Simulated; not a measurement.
**C₃H₇AlF₂: one molecule under many settings**

Aim: run C₃H₇AlF₂ under a spread of inputs, and see what each costs and gives.

Method: the settings change from run to run; program: unnamed code, Gaussian basis.

## Step 1: The relaxed structure

The structure was relaxed beforehand with PBE0-D4 in a triple-zeta def2 set.

SMILES `C[CH](C)[Al]([F])[F]`, 13 atoms, charge 0, spin multiplicity 1.

Atoms are counted from 1 here; the program's logs count them from 0.

Bond lengths: C1–C2 1.529 Å, C1–H7 1.096 Å, C1–H8 1.092 Å, C1–H9 1.094 Å, C2–C3 1.529 Å, C2–Al4 1.950 Å, C2–H10 1.101 Å, C3–H11 1.096 Å, C3–H12 1.094 Å, C3–H13 1.092 Å, Al4–F5 1.646 Å, Al4–F6 1.646 Å. Angles: C2–C1–H7 110.7°, C2–C1–H8 112.4°, C2–C1–H9 111.5°, H7–C1–H8 107.7°, H7–C1–H9 107.0°, H8–C1–H9 107.3°, C1–C2–C3 111.8°, C1–C2–Al4 112.7°, C1–C2–H10 107.5°, C3–C2–Al4 112.7°, C3–C2–H10 107.5°, Al4–C2–H10 104.1°, C2–C3–H11 110.7°, C2–C3–H12 111.5°, C2–C3–H13 112.4°, H11–C3–H12 107.0°, H11–C3–H13 107.7°, H12–C3–H13 107.3° and more.

## Step 2: BLYP/6-31++G**

Set apart from the defaults: finite nuclei, D3(BJ) dispersion.

in.yaml

```yaml
crystal:
  periodic: [false, false, false]
  atoms:
    - {symbol: C, position_ang: [-0.440062, -0.809299, -1.152192]}
    - {symbol: C, position_ang: [0.364183, 0.025946, -0.154896]}
    - {symbol: C, position_ang: [0.555369, -0.704554, 1.175024]}
    - {symbol: Al, position_ang: [-0.355019, 1.823981, 0.070935]}
    - {symbol: F, position_ang: [-1.202620, 2.575569, -1.122942]}
    - {symbol: F, position_ang: [-0.120158, 2.686455, 1.452850]}
    - {symbol: H, position_ang: [0.049204, -1.772832, -1.333619]}
    - {symbol: H, position_ang: [-0.556129, -0.309018, -2.116343]}
    - {symbol: H, position_ang: [-1.444125, -1.027182, -0.775894]}
    - {symbol: H, position_ang: [1.362373, 0.189661, -0.589385]}
    - {symbol: H, position_ang: [1.055331, -1.667146, 1.019658]}
    - {symbol: H, position_ang: [-0.403196, -0.917058, 1.657900]}
    - {symbol: H, position_ang: [1.155351, -0.129224, 1.883804]}
basis:
  gaussian: {orbitals: "6-31++G**", nuclear_model: gaussian}
hamiltonian: {xc: {name: BLYP}, dispersion: d3bj}
```

Launch:

```sh
> dft run in.yaml --threads 4 --pin off --events-out ev --progress --plain --max-ram 11315MiB
```

What it wrote:

```text
Functional definition: BLYP
  name "BLYP"
  cite "Becke, Phys. Rev. A 38, 3098 (1988) doi:10.1103/PhysRevA.38.3098"
  cite "Lee, Yang & Parr, Phys. Rev. B 37, 785 (1988) doi:10.1103/PhysRevB.37.785"
  parameter beta = 0.0042
  parameter a = 0.04918
  parameter b = 0.132
  parameter c = 0.2533
  parameter d = 0.349
  exchange = b88_x(beta = beta)
  correlation = lyp_c(a = a, b = b, c = c, d = d)
1549 factors; their error is unknown
mean field evaluation 1: about -15233.0574 eV, gradient 1.1e2 eV
mean field evaluation 2: about -15132.2251 eV, gradient 2.2e2 eV
mean field evaluation 4: about -15257.2520 eV, gradient 2.0e1 eV
mean field evaluation 8: about -15258.1528 eV, gradient 2.8e-1 eV
mean field evaluation 16: about -15258.0458 eV, gradient 3.3e-4 eV
mean field -15258.04579614 eV, -560.7228407333 hartree, gradient 6.0e-5 eV, S^2 0.000000; 0 other end points of the search recorded, 0 dependent functions left out
reference -15258.04630672 eV, -560.7228594967 hartree; 28, 28 occupied and 132, 132 virtual orbitals, 1549 factors
Total energy: -15258.59462313 eV, -560.7430097531 hartree
```

Run time: 2.2 s. Hardware: 4 threads of Arm Neoverse V2, shared host; peak memory 0.5 GiB.

## Step 3: PBE-QIDH/ANO-RCC-VTZP

Options: atoms shaken by 0.08 Å, density fitting with cc-pVTZ-jkfit.

in.yaml

```yaml
crystal:
  periodic: [false, false, false]
  atoms:
    - {symbol: C, position_ang: [-0.520741, -0.818808, -1.225156]}
    - {symbol: C, position_ang: [0.352983, 0.012797, -0.098505]}
    - {symbol: C, position_ang: [0.486374, -0.634383, 1.304944]}
    - {symbol: Al, position_ang: [-0.376050, 1.834840, 0.129238]}
    - {symbol: F, position_ang: [-1.164621, 2.556219, -1.081881]}
    - {symbol: F, position_ang: [-0.139945, 2.645386, 1.468382]}
    - {symbol: H, position_ang: [-0.054057, -1.719517, -1.372149]}
    - {symbol: H, position_ang: [-0.608716, -0.402663, -2.175283]}
    - {symbol: H, position_ang: [-1.254579, -0.986689, -0.840501]}
    - {symbol: H, position_ang: [1.332018, 0.134051, -0.569688]}
    - {symbol: H, position_ang: [1.105302, -1.646147, 0.968388]}
    - {symbol: H, position_ang: [-0.436510, -0.805039, 1.714501]}
    - {symbol: H, position_ang: [1.139960, -0.025442, 1.786413]}
basis:
  gaussian: {orbitals: ANO-RCC-VTZP, fitting: {mean_field: cc-pVTZ-jkfit}}
hamiltonian: {xc: {name: PBE-QIDH}}
output: {forces: true}
```

Same command.

What it wrote, cut to the lines that bear on the results:

```text
Functional definition: PBE-QIDH
  name "PBE-QIDH"
  cite "Brémond, Sancho-García, Pérez-Jiménez & Adamo, J. Chem. Phys. 141, 031101 (2014) doi:10.1063/1.4890314"
  cite "Perdew, Burke & Ernzerhof, Phys. Rev. Lett. 77, 3865 (1996) doi:10.1103/PhysRevLett.77.3865"
[...]
726 factors; integrals over basis functions are off by at most 1.2e0 eV
[...]
mean field -15252.87965686 eV, -560.5329886163 hartree, gradient 3.7e-6 eV, S^2 0.000000; 0 other end points of the search recorded, 0 dependent functions left out
10 core orbitals not correlated: weight in the atoms' cores, before any rotation towards them, 1.000 or more for the frozen orbitals, at most 0.000 for the correlated occupied ones
reference -15252.87968030 eV, -560.5329894778 hartree; 18, 18 occupied and 254, 254 virtual orbitals, 726 factors
second order -33.74792664 eV of doubles, -0.00000000 eV of singles
[...]
Atom 3 at    -0.376050     1.834840     0.129238 Å, force     0.492626    -2.050220    -1.552519 eV/Å
Atom 4 at    -1.164621     2.556219    -1.081881 Å, force    -0.593335     0.574729    -0.722978 eV/Å
Atom 5 at    -0.139945     2.645386     1.468382 Å, force     0.264809     1.176594     1.943345 eV/Å
Atom 6 at    -0.054057    -1.719517    -1.372149 Å, force     1.414027    -2.276599    -0.269182 eV/Å
Atom 7 at    -0.608716    -0.402663    -2.175283 Å, force    -0.181884     1.301420    -1.168202 eV/Å
Atom 8 at    -1.254579    -0.986689    -0.840501 Å, force   -15.452357    -3.221911     7.274387 eV/Å
Atom 9 at     1.332018     0.134051    -0.569688 Å, force     0.085725     0.027773     0.389687 eV/Å
Atom 10 at     1.105302    -1.646147     0.968388 Å, force    -1.860244     2.126784     1.826127 eV/Å
Atom 11 at    -0.436510    -0.805039     1.714501 Å, force    -1.847902    -0.615235     1.405093 eV/Å
Atom 12 at     1.139960    -0.025442     1.786413 Å, force     1.542895     1.418299     2.182569 eV/Å
Dipole moment:     0.121239    -0.392469    -0.013044 e Å
```

Wall time 23 s (4 threads of Arm Neoverse V2, shared host); peak memory 0.91 GiB.

Largest force 17.380 eV/Å, dipole 1.97 D.

## Step 4: PBEsol/cc-pVTZ-DK

Set apart from the defaults: charge -1, multiplicity 2, density fitting with def2-universal-jkfit, high accuracy.

in.yaml

```yaml
crystal:
  periodic: [false, false, false]
  atoms:
    - {symbol: C, position_ang: [-0.440062, -0.809299, -1.152192]}
    - {symbol: C, position_ang: [0.364183, 0.025946, -0.154896]}
    - {symbol: C, position_ang: [0.555369, -0.704554, 1.175024]}
    - {symbol: Al, position_ang: [-0.355019, 1.823981, 0.070935]}
    - {symbol: F, position_ang: [-1.202620, 2.575569, -1.122942]}
    - {symbol: F, position_ang: [-0.120158, 2.686455, 1.452850]}
    - {symbol: H, position_ang: [0.049204, -1.772832, -1.333619]}
    - {symbol: H, position_ang: [-0.556129, -0.309018, -2.116343]}
    - {symbol: H, position_ang: [-1.444125, -1.027182, -0.775894]}
    - {symbol: H, position_ang: [1.362373, 0.189661, -0.589385]}
    - {symbol: H, position_ang: [1.055331, -1.667146, 1.019658]}
    - {symbol: H, position_ang: [-0.403196, -0.917058, 1.657900]}
    - {symbol: H, position_ang: [1.155351, -0.129224, 1.883804]}
basis:
  gaussian: {orbitals: cc-pVTZ-DK, fitting: {mean_field: def2-universal-jkfit}}
total_charge: -1
magnetization: {spin_polarized: true, initial_magnetization: 1}
hamiltonian: {xc: {name: PBEsol}}
accuracy: high
output: {forces: true}
```

Launched as before.

What it wrote, cut to the lines that bear on the results:

```text
Functional definition: PBEsol
  name "PBEsol"
  cite "Perdew et al., Phys. Rev. Lett. 100, 136406 (2008) doi:10.1103/PhysRevLett.100.136406"
  cite "Perdew, Burke & Ernzerhof, Phys. Rev. Lett. 77, 3865 (1996) doi:10.1103/PhysRevLett.77.3865"
  parent pbesol
[...]
633 factors; integrals over basis functions are off by at most 9.5e-1 eV
[...]
mean field -15223.82163876 eV, -559.4651261476 hartree, gradient 9.8e-8 eV, S^2 0.751931; 4 other end points of the search recorded, 0 dependent functions left out
[...]
reference -15223.82164358 eV, -559.4651263245 hartree; 29, 28 occupied and 253, 254 virtual orbitals, 633 factors
Total energy: -15223.82164358 eV, -559.4651263245 hartree
Relativity: scalar
Atom 0 at    -0.440062    -0.809299    -1.152192 Å, force     0.341111     0.084103     0.363164 eV/Å
[...]
Atom 3 at    -0.355019     1.823981     0.070935 Å, force    -0.672842    -0.995431     0.329993 eV/Å
Atom 4 at    -1.202620     2.575569    -1.122942 Å, force    -0.617707     0.795073    -1.481822 eV/Å
Atom 5 at    -0.120158     2.686455     1.452850 Å, force     0.599468     0.920865     1.414559 eV/Å
Atom 6 at     0.049204    -1.772832    -1.333619 Å, force     0.159874    -0.444624    -0.108128 eV/Å
Atom 7 at    -0.556129    -0.309018    -2.116343 Å, force    -0.040101     0.275844    -0.377323 eV/Å
Atom 8 at    -1.444125    -1.027182    -0.775894 Å, force    -0.399588     0.039226     0.179157 eV/Å
Atom 9 at     1.362373     0.189661    -0.589385 Å, force     0.462198     0.084853    -0.200891 eV/Å
Atom 10 at     1.055331    -1.667146     1.019658 Å, force     0.202395    -0.440067    -0.006076 eV/Å
Atom 11 at    -0.403196    -0.917058     1.657900 Å, force    -0.408019     0.037556     0.162145 eV/Å
Atom 12 at     1.155351    -0.129224     1.883804 Å, force     0.236803     0.304840     0.267098 eV/Å
Dipole moment:     0.301818    -0.579663    -0.102198 e Å
```

Run time: 24 s. Hardware: 4 threads of Arm Neoverse V2, shared host; peak memory 0.68 GiB.

Largest force 1.792 eV/Å, ⟨S²⟩ 0.752.

## Step 5: wB97X-V/ANO-RCC-VTZP

Options: atoms shaken by 0.08 Å, a grid of angular degree 11, a point charge of 1.00 e beside it.

in.yaml

```yaml
crystal:
  periodic: [false, false, false]
  atoms:
    - {symbol: C, position_ang: [-0.557322, -0.939029, -1.080090]}
    - {symbol: C, position_ang: [0.414577, 0.094450, -0.078173]}
    - {symbol: C, position_ang: [0.516090, -0.785789, 1.055140]}
    - {symbol: Al, position_ang: [-0.396564, 1.964137, 0.039317]}
    - {symbol: F, position_ang: [-1.257967, 2.587635, -1.153669]}
    - {symbol: F, position_ang: [-0.204477, 2.625141, 1.386055]}
    - {symbol: H, position_ang: [0.102228, -1.900053, -1.528373]}
    - {symbol: H, position_ang: [-0.535917, -0.345624, -2.185105]}
    - {symbol: H, position_ang: [-1.339255, -1.072985, -0.833319]}
    - {symbol: H, position_ang: [1.403507, 0.063737, -0.495534]}
    - {symbol: H, position_ang: [0.980186, -1.584246, 0.865867]}
    - {symbol: H, position_ang: [-0.484959, -0.865309, 1.558774]}
    - {symbol: H, position_ang: [1.331832, -0.327861, 1.916775]}
basis:
  gaussian: {orbitals: ANO-RCC-VTZP, final_grid: {core_spheres: 5, valence_spheres: 4, degree: 11}, point_charges: [{charge: 1.00, position_ang: [4.199, -0.325, 0.099]}]}
hamiltonian: {xc: {name: wB97X-V}}
output: {forces: true}
```

Same command.

What it wrote, cut to the lines that bear on the results:

```text
Functional definition: wB97X-V
  name "wB97X-V"
  cite "Mardirossian & Head-Gordon, Phys. Chem. Chem. Phys. 16, 9904 (2014) doi:10.1039/C3CP54374A"
  cite "Becke, J. Chem. Phys. 107, 8554 (1997) doi:10.1063/1.475007"
  cite "Vydrov & Van Voorhis, J. Chem. Phys. 133, 244103 (2010) doi:10.1063/1.3521275"
[...]
      + integral(e_c_pw_opposite_spin*poly(b97_u_opposite, cos0, cos1)) + vv10(b, c)
1860 factors; their error is unknown
499 factors; integrals over basis functions are off by at most 7.2e-6 eV
[...]
mean field -15273.82195879 eV, -561.3026040170 hartree, gradient 1.7e-5 eV, S^2 0.000000; 0 other end points of the search recorded, 0 dependent functions left out
[...]
reference -15273.82195427 eV, -561.3026038512 hartree; 28, 28 occupied and 254, 254 virtual orbitals, 1860 factors
Total energy: -15273.82195427 eV, -561.3026038512 hartree
Relativity: scalar
[...]
Atom 3 at    -0.396564     1.964137     0.039317 Å, force     0.376412    -4.524598    -3.828886 eV/Å
Atom 4 at    -1.257967     2.587635    -1.153669 Å, force    -0.785931     0.678358    -1.168799 eV/Å
Atom 5 at    -0.204477     2.625141     1.386055 Å, force     0.767068     2.794483     5.195791 eV/Å
Atom 6 at     0.102228    -1.900053    -1.528373 Å, force    -1.968255     2.185590     2.125865 eV/Å
Atom 7 at    -0.535917    -0.345624    -2.185105 Å, force    -0.718540    -1.378423     2.928501 eV/Å
Atom 8 at    -1.339255    -1.072985    -0.833319 Å, force   -18.233763    -3.382187     6.079388 eV/Å
Atom 9 at     1.403507     0.063737    -0.495534 Å, force     0.740727     0.478723    -1.143867 eV/Å
Atom 10 at     0.980186    -1.584246     0.865867 Å, force     2.810129    -7.083056    -1.735295 eV/Å
Atom 11 at    -0.484959    -0.865309     1.558774 Å, force     1.227808    -0.561013    -0.106580 eV/Å
Atom 12 at     1.331832    -0.327861     1.916775 Å, force    -2.259835    -0.765367    -1.665225 eV/Å
Dipole moment:    -0.269286    -0.125997    -0.101909 e Å
```

It took 21 s on 4 threads of Arm Neoverse V2, shared host; peak memory 1.6 GiB.

Largest force 25.552 eV/Å, dipole 1.51 D.

[end of part 1 of 2]
